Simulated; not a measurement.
# C2H4BNO: Born-Oppenheimer dynamics

Aim: follow C2H4BNO for 50 steps at constant energy (1000 K) and see how far bonds stretch and how energy moves between motion and potential.

Method: BLYP/def2-SVP with D3(BJ) with three-body dispersion; program: unnamed code, Gaussian basis.

### 1 The geometry

The geometry comes from an earlier relaxation with PBE0-D4/def2-TZVP; it is a stationary point, not always the lowest conformer.

9 atoms, charge 0, spin multiplicity 1.

Atoms are counted from 1 here; the program's logs count them from 0.

Bond lengths: B1–C2 1.547 Å, B1–H6 1.194 Å, B1–H7 1.191 Å, C2–O3 1.454 Å, C2–H8 1.099 Å, C2–H9 1.099 Å, O3–C4 1.281 Å, C4–N5 1.155 Å. Angles: C2–B1–H6 116.7°, C2–B1–H7 122.0°, H6–B1–H7 121.3°, B1–C2–O3 112.8°, B1–C2–H8 110.2°, B1–C2–H9 110.1°, O3–C2–H8 108.9°, O3–C2–H9 108.9°, H8–C2–H9 105.8°, C2–O3–C4 115.0°, O3–C4–N5 178.5°.

### 2 Dynamics

in.yaml reads:

```yaml
crystal:
  periodic: [false, false, false]
  atoms:
    - {symbol: B, position_ang: [0.423235, 1.017682, 1.186606]}
    - {symbol: C, position_ang: [-0.229876, 0.236641, 0.022119]}
    - {symbol: O, position_ang: [0.545130, -0.926099, -0.380788]}
    - {symbol: C, position_ang: [0.042074, -1.604673, -1.343609]}
    - {symbol: N, position_ang: [-0.387910, -2.235745, -2.210210]}
    - {symbol: H, position_ang: [-0.155195, 1.987225, 1.574017]}
    - {symbol: H, position_ang: [1.452621, 0.674543, 1.677599]}
    - {symbol: H, position_ang: [-1.239923, -0.090423, 0.305124]}
    - {symbol: H, position_ang: [-0.361655, 0.894549, -0.847960]}
basis:
  gaussian: {orbitals: def2-SVP}
hamiltonian: {xc: {name: BLYP}, dispersion: d3bjatm}
md: {timestep: 0.5 fs, n_steps: 50, ensemble: nve, temperature: 1000, initial_velocities: maxwell_boltzmann, seed: 592}
```

The run is started by

```sh
$ dft run in.yaml --threads 2 --pin off --events-out ev --progress --plain --max-ram 4352MiB
```

The log of the run:

```text
Functional definition: BLYP
  name "BLYP"
  cite "Becke, Phys. Rev. A 38, 3098 (1988) doi:10.1103/PhysRevA.38.3098"
  cite "Lee, Yang & Parr, Phys. Rev. B 37, 785 (1988) doi:10.1103/PhysRevB.37.785"
  parameter beta = 0.0042
  parameter a = 0.04918
  parameter b = 0.132
  parameter c = 0.2533
  parameter d = 0.349
  exchange = b88_x(beta = beta)
  correlation = lyp_c(a = a, b = b, c = c, d = d)
1017 factors; their error is unknown
mean field evaluation 1: about -6334.7548 eV, gradient 6.2e1 eV
mean field evaluation 2: about -6242.6682 eV, gradient 1.4e2 eV
mean field evaluation 4: about -6339.6698 eV, gradient 3.8e1 eV
mean field evaluation 8: about -6343.4631 eV, gradient 1.2e0 eV
mean field evaluation 16: about -6343.4296 eV, gradient 1.4e-3 eV
mean field -6343.42962891 eV, -233.1167391314 hartree, gradient 4.7e-5 eV, S^2 0.000000; 0 other end points of the search recorded, 0 dependent functions left out
the calculation of the forces begins
reference -6343.42994401 eV, -233.1167507113 hartree; 18, 18 occupied and 72, 72 virtual orbitals, 1017 factors
md step     0: t =     0.00 fs  T =  1000.0 K  F+E_penalty+E_count = -6343.74085206 eV  E_kin = 0.904820 eV  conserved = -6342.83603206 eV  (29 SCF iters)
these checks for a lower state are left out or cut short: starts, cluster_reference, orbital_swaps, neighbouring_geometries, increment
1017 factors; their error is unknown
mean field -6343.38081927 eV, -233.1149454100 hartree, gradient 1.5e-5 eV, S^2 0.000000; 0 other end points of the search recorded, 0 dependent functions left out
the calculation of the forces begins
reference -6343.38113328 eV, -233.1149569499 hartree; 18, 18 occupied and 72, 72 virtual orbitals, 1017 factors
md step     1: t =     0.50 fs  T =   947.1 K  F+E_penalty+E_count = -6343.69227887 eV  E_kin = 0.856946 eV  conserved = -6342.83533275 eV  (32 SCF iters, 3 dispersion substeps)
these checks for a lower state are left out or cut short: starts, cluster_reference, orbital_swaps, neighbouring_geometries, increment
1017 factors; their error is unknown
mean field evaluation 32: about -6343.2886 eV, gradient 1.5e-5 eV
mean field -6343.28860403 eV, -233.1115565627 hartree, gradient 1.5e-5 eV, S^2 0.000000; 0 other end points of the search recorded, 0 dependent functions left out
the calculation of the forces begins
reference -6343.28891684 eV, -233.1115680582 hartree; 18, 18 occupied and 72, 72 virtual orbitals, 1017 factors
md step     2: t =     1.00 fs  T =   847.6 K  F+E_penalty+E_count = -6343.60024830 eV  E_kin = 0.766944 eV  conserved = -6342.83330391 eV  (32 SCF iters, 3 dispersion substeps)
[... from here on, the SCF cycles and remarks between the steps are left out ...]
md step     3: t =     1.50 fs  T =   736.2 K  F+E_penalty+E_count = -6343.49680392 eV  E_kin = 0.666113 eV  conserved = -6342.83069130 eV  (32 SCF iters, 3 dispersion substeps)
md step     4: t =     2.00 fs  T =   655.0 K  F+E_penalty+E_count = -6343.42164535 eV  E_kin = 0.592690 eV  conserved = -6342.82895570 eV  (32 SCF iters, 3 dispersion substeps)
md step     5: t =     2.50 fs  T =   631.7 K  F+E_penalty+E_count = -6343.40076499 eV  E_kin = 0.571592 eV  conserved = -6342.82917258 eV  (32 SCF iters, 3 dispersion substeps)
md step     6: t =     3.00 fs  T =   663.2 K  F+E_penalty+E_count = -6343.43109406 eV  E_kin = 0.600075 eV  conserved = -6342.83101951 eV  (32 SCF iters, 3 dispersion substeps)
md step     7: t =     3.50 fs  T =   720.3 K  F+E_penalty+E_count = -6343.48489383 eV  E_kin = 0.651730 eV  conserved = -6342.83316382 eV  (32 SCF iters, 3 dispersion substeps)
md step     8: t =     4.00 fs  T =   767.3 K  F+E_penalty+E_count = -6343.52877870 eV  E_kin = 0.694285 eV  conserved = -6342.83449352 eV  (32 SCF iters, 3 dispersion substeps)
md step     9: t =     4.50 fs  T =   780.0 K  F+E_penalty+E_count = -6343.54047068 eV  E_kin = 0.705740 eV  conserved = -6342.83473074 eV  (31 SCF iters, 3 dispersion substeps)
md step    10: t =     5.00 fs  T =   751.2 K  F+E_penalty+E_count = -6343.51393134 eV  E_kin = 0.679746 eV  conserved = -6342.83418543 eV  (32 SCF iters, 3 dispersion substeps)
md step    11: t =     5.50 fs  T =   687.7 K  F+E_penalty+E_count = -6343.45553574 eV  E_kin = 0.622238 eV  conserved = -6342.83329805 eV  (32 SCF iters, 3 dispersion substeps)
md step    12: t =     6.00 fs  T =   602.7 K  F+E_penalty+E_count = -6343.37770449 eV  E_kin = 0.545316 eV  conserved = -6342.83238815 eV  (32 SCF iters, 3 dispersion substeps)
md step    13: t =     6.50 fs  T =   511.0 K  F+E_penalty+E_count = -6343.29394574 eV  E_kin = 0.462337 eV  conserved = -6342.83160922 eV  (32 SCF iters, 3 dispersion substeps)
md step    14: t =     7.00 fs  T =   425.8 K  F+E_penalty+E_count = -6343.21625137 eV  E_kin = 0.385256 eV  conserved = -6342.83099557 eV  (32 SCF iters, 3 dispersion substeps)
md step    15: t =     7.50 fs  T =   357.8 K  F+E_penalty+E_count = -6343.15429970 eV  E_kin = 0.323771 eV  conserved = -6342.83052833 eV  (32 SCF iters, 3 dispersion substeps)
md step    16: t =     8.00 fs  T =   315.4 K  F+E_penalty+E_count = -6343.11553491 eV  E_kin = 0.285342 eV  conserved = -6342.83019311 eV  (32 SCF iters, 3 dispersion substeps)
md step    17: t =     8.50 fs  T =   304.2 K  F+E_penalty+E_count = -6343.10525603 eV  E_kin = 0.275236 eV  conserved = -6342.83002028 eV  (32 SCF iters, 3 dispersion substeps)
md step    18: t =     9.00 fs  T =   327.1 K  F+E_penalty+E_count = -6343.12609816 eV  E_kin = 0.296001 eV  conserved = -6342.83009693 eV  (31 SCF iters, 3 dispersion substeps)
md step    19: t =     9.50 fs  T =   382.6 K  F+E_penalty+E_count = -6343.17673656 eV  E_kin = 0.346200 eV  conserved = -6342.83053661 eV  (32 SCF iters, 3 dispersion substeps)
md step    20: t =    10.00 fs  T =   462.9 K  F+E_penalty+E_count = -6343.25026918 eV  E_kin = 0.418854 eV  conserved = -6342.83141534 eV  (32 SCF iters, 3 dispersion substeps)
md step    21: t =    10.50 fs  T =   553.2 K  F+E_penalty+E_count = -6343.33327538 eV  E_kin = 0.500586 eV  conserved = -6342.83268943 eV  (32 SCF iters, 3 dispersion substeps)
md step    22: t =    11.00 fs  T =   632.9 K  F+E_penalty+E_count = -6343.40679321 eV  E_kin = 0.572672 eV  conserved = -6342.83412117 eV  (32 SCF iters, 3 dispersion substeps)
md step    23: t =    11.50 fs  T =   679.7 K  F+E_penalty+E_count = -6343.45028488 eV  E_kin = 0.615039 eV  conserved = -6342.83524545 eV  (32 SCF iters, 3 dispersion substeps)
md step    24: t =    12.00 fs  T =   677.9 K  F+E_penalty+E_count = -6343.44887792 eV  E_kin = 0.613409 eV  conserved = -6342.83546859 eV  (32 SCF iters, 3 dispersion substeps)
md step    25: t =    12.50 fs  T =   627.3 K  F+E_penalty+E_count = -6343.40203578 eV  E_kin = 0.567613 eV  conserved = -6342.83442318 eV  (32 SCF iters, 3 dispersion substeps)
md step    26: t =    13.00 fs  T =   547.9 K  F+E_penalty+E_count = -6343.32819405 eV  E_kin = 0.495716 eV  conserved = -6342.83247760 eV  (32 SCF iters, 3 dispersion substeps)
md step    27: t =    13.50 fs  T =   472.6 K  F+E_penalty+E_count = -6343.25840247 eV  E_kin = 0.427617 eV  conserved = -6342.83078582 eV  (32 SCF iters, 3 dispersion substeps)
md step    28: t =    14.00 fs  T =   429.7 K  F+E_penalty+E_count = -6343.21918637 eV  E_kin = 0.388812 eV  conserved = -6342.83037483 eV  (32 SCF iters, 3 dispersion substeps)
md step    29: t =    14.50 fs  T =   427.2 K  F+E_penalty+E_count = -6343.21769275 eV  E_kin = 0.386534 eV  conserved = -6342.83115841 eV  (32 SCF iters, 3 dispersion substeps)
md step    30: t =    15.00 fs  T =   453.4 K  F+E_penalty+E_count = -6343.24248962 eV  E_kin = 0.410258 eV  conserved = -6342.83223185 eV  (32 SCF iters, 3 dispersion substeps)
md step    31: t =    15.50 fs  T =   490.0 K  F+E_penalty+E_count = -6343.27626373 eV  E_kin = 0.443331 eV  conserved = -6342.83293236 eV  (32 SCF iters, 3 dispersion substeps)
md step    32: t =    16.00 fs  T =   522.6 K  F+E_penalty+E_count = -6343.30604642 eV  E_kin = 0.472831 eV  conserved = -6342.83321556 eV  (32 SCF iters, 3 dispersion substeps)
md step    33: t =    16.50 fs  T =   543.4 K  F+E_penalty+E_count = -6343.32495987 eV  E_kin = 0.491681 eV  conserved = -6342.83327906 eV  (32 SCF iters, 3 dispersion substeps)
md step    34: t =    17.00 fs  T =   549.0 K  F+E_penalty+E_count = -6343.32996485 eV  E_kin = 0.496743 eV  conserved = -6342.83322175 eV  (32 SCF iters, 3 dispersion substeps)
md step    35: t =    17.50 fs  T =   538.7 K  F+E_penalty+E_count = -6343.32046921 eV  E_kin = 0.487441 eV  conserved = -6342.83302797 eV  (32 SCF iters, 3 dispersion substeps)
md step    36: t =    18.00 fs  T =   514.7 K  F+E_penalty+E_count = -6343.29841899 eV  E_kin = 0.465744 eV  conserved = -6342.83267476 eV  (32 SCF iters, 3 dispersion substeps)
md step    37: t =    18.50 fs  T =   482.2 K  F+E_penalty+E_count = -6343.26852753 eV  E_kin = 0.436340 eV  conserved = -6342.83218710 eV  (32 SCF iters, 3 dispersion substeps)
md step    38: t =    19.00 fs  T =   448.9 K  F+E_penalty+E_count = -6343.23782021 eV  E_kin = 0.406183 eV  conserved = -6342.83163741 eV  (30 SCF iters, 3 dispersion substeps)
md step    39: t =    19.50 fs  T =   423.6 K  F+E_penalty+E_count = -6343.21444907 eV  E_kin = 0.383315 eV  conserved = -6342.83113373 eV  (32 SCF iters, 3 dispersion substeps)
md step    40: t =    20.00 fs  T =   414.6 K  F+E_penalty+E_count = -6343.20594894 eV  E_kin = 0.375142 eV  conserved = -6342.83080645 eV  (32 SCF iters, 3 dispersion substeps)
md step    41: t =    20.50 fs  T =   427.0 K  F+E_penalty+E_count = -6343.21716267 eV  E_kin = 0.386381 eV  conserved = -6342.83078178 eV  (32 SCF iters, 3 dispersion substeps)
md step    42: t =    21.00 fs  T =   461.0 K  F+E_penalty+E_count = -6343.24828670 eV  E_kin = 0.417147 eV  conserved = -6342.83113923 eV  (32 SCF iters, 3 dispersion substeps)
md step    43: t =    21.50 fs  T =   510.5 K  F+E_penalty+E_count = -6343.29373416 eV  E_kin = 0.461866 eV  conserved = -6342.83186839 eV  (32 SCF iters, 3 dispersion substeps)
md step    44: t =    22.00 fs  T =   563.3 K  F+E_penalty+E_count = -6343.34248298 eV  E_kin = 0.509642 eV  conserved = -6342.83284117 eV  (32 SCF iters, 3 dispersion substeps)
md step    45: t =    22.50 fs  T =   604.0 K  F+E_penalty+E_count = -6343.38031405 eV  E_kin = 0.546521 eV  conserved = -6342.83379336 eV  (32 SCF iters, 3 dispersion substeps)
md step    46: t =    23.00 fs  T =   618.7 K  F+E_penalty+E_count = -6343.39413807 eV  E_kin = 0.559817 eV  conserved = -6342.83432102 eV  (31 SCF iters, 3 dispersion substeps)
md step    47: t =    23.50 fs  T =   601.5 K  F+E_penalty+E_count = -6343.37819767 eV  E_kin = 0.544209 eV  conserved = -6342.83398899 eV  (31 SCF iters, 3 dispersion substeps)
md step    48: t =    24.00 fs  T =   560.9 K  F+E_penalty+E_count = -6343.34016700 eV  E_kin = 0.507490 eV  conserved = -6342.83267664 eV  (31 SCF iters, 3 dispersion substeps)
md step    49: t =    24.50 fs  T =   520.5 K  F+E_penalty+E_count = -6343.30198251 eV  E_kin = 0.470978 eV  conserved = -6342.83100487 eV  (31 SCF iters, 3 dispersion substeps)
these checks for a lower state are left out or cut short: starts, cluster_reference, orbital_swaps, neighbouring_geometries, increment
1017 factors; their error is unknown
mean field -6342.98459230 eV, -233.1003843376 hartree, gradient 1.9e-5 eV, S^2 0.000000; 0 other end points of the search recorded, 0 dependent functions left out
the calculation of the forces begins
reference -6342.98490734 eV, -233.1003959152 hartree; 18, 18 occupied and 72, 72 virtual orbitals, 1017 factors
1017 factors; their error is unknown
mean field evaluation 416: about -6239.0941 eV, gradient 1.4e2 eV
mean field -6342.98459230 eV, -233.1003843376 hartree, gradient 2.0e-5 eV, S^2 0.000000; 1 other end points of the search recorded, 0 dependent functions left out
the calculation of the forces begins
reference -6342.98490734 eV, -233.1003959152 hartree; 18, 18 occupied and 72, 72 virtual orbitals, 1017 factors
md step    50: t =    25.00 fs  T =   508.0 K  F+E_penalty+E_count = -6343.28983099 eV  E_kin = 0.459628 eV  conserved = -6342.83020309 eV  (30 SCF iters, 3 dispersion substeps)
Total energy: -6343.29014603 eV, -233.1116132300 hartree
Atom 0 at     0.359359     1.077375     1.267278 Å, force    -0.475479    -0.005320     0.212179 eV/Å
Atom 1 at    -0.193205     0.209845     0.039513 Å, force     3.820317     3.278974    -2.332745 eV/Å
Atom 2 at     0.623423    -0.916020    -0.457391 Å, force     0.739242     0.551575     1.416317 eV/Å
Atom 3 at     0.087722    -1.607469    -1.383366 Å, force    -1.613884    -1.688238    -1.748531 eV/Å
Atom 4 at    -0.484853    -2.278830    -2.189629 Å, force     0.962518     0.944100     0.970100 eV/Å
Atom 5 at     0.059836     2.282363     1.449963 Å, force     0.026123    -0.873116    -0.503232 eV/Å
Atom 6 at     0.910656     0.554598     2.199767 Å, force     0.410148    -0.172733    -0.052554 eV/Å
Atom 7 at    -1.124634    -0.103143     0.276985 Å, force    -3.927770    -1.492948     1.119567 eV/Å
Atom 8 at    -0.341441     0.883249    -0.886761 Å, force     0.058785    -0.542294     0.918901 eV/Å
Dipole moment:     0.004552     0.690525     0.560154 e Å
```

It took 56 s on 2 threads of Arm Neoverse V2, shared host.

### 3 Frames and traces

Every 4 steps, with energies from the start:

```csv
time (fs),T (K),potential (meV),conserved (meV),C2–H8 (Å)
0.0,1000,0.0,0.00,1.099
2.0,655,319.2,7.08,1.015
4.0,767,212.1,1.54,1.082
6.0,603,363.1,3.64,1.202
8.0,315,625.3,5.84,1.248
10.0,463,490.6,4.62,1.188
12.0,678,292.0,0.56,1.064
14.0,430,521.7,5.66,1.012
16.0,523,434.8,2.82,1.110
18.0,515,442.4,3.36,1.223
20.0,415,534.9,5.23,1.244
22.0,563,398.4,3.19,1.158
24.0,561,400.7,3.35,1.036
```

Positions (Å) and forces (eV/Å) at 25.0 fs:

```xyz
9

B     0.359    1.077    1.267   -0.475   -0.005    0.212
C    -0.193    0.210    0.040    3.820    3.279   -2.333
O     0.623   -0.916   -0.457    0.739    0.552    1.416
C     0.088   -1.607   -1.383   -1.614   -1.688   -1.749
N    -0.485   -2.279   -2.190    0.963    0.944    0.970
H     0.060    2.282    1.450    0.026   -0.873   -0.503
H     0.911    0.555    2.200    0.410   -0.173   -0.053
H    -1.125   -0.103    0.277   -3.928   -1.493    1.120
H    -0.341    0.883   -0.887    0.059   -0.542    0.919
```

### 4 Results

| quantity | value |
| --- | --- |
| length | 50 steps of 0.5 fs |
| temperature, first and last frame | 1000, 508 K |
| temperature, second half | mean 510 K, from 415 to 627 K |
| swing of the potential | 636 meV |
| largest change of the conserved energy | 7.08 meV |
| range of C2–H8 | 1.010 to 1.249 Å |

In words: From 1000 K at the start the temperature swings between 304 and 1000 K: with 9 atoms there is no steady value. The conserved energy moves by 7.08 meV, 1.1 % of the potential's swing, so the step is short enough for this stretch. C2–H8 swings most, by 0.24 Å; no bond breaks. A run of 25 fs gives no averages.
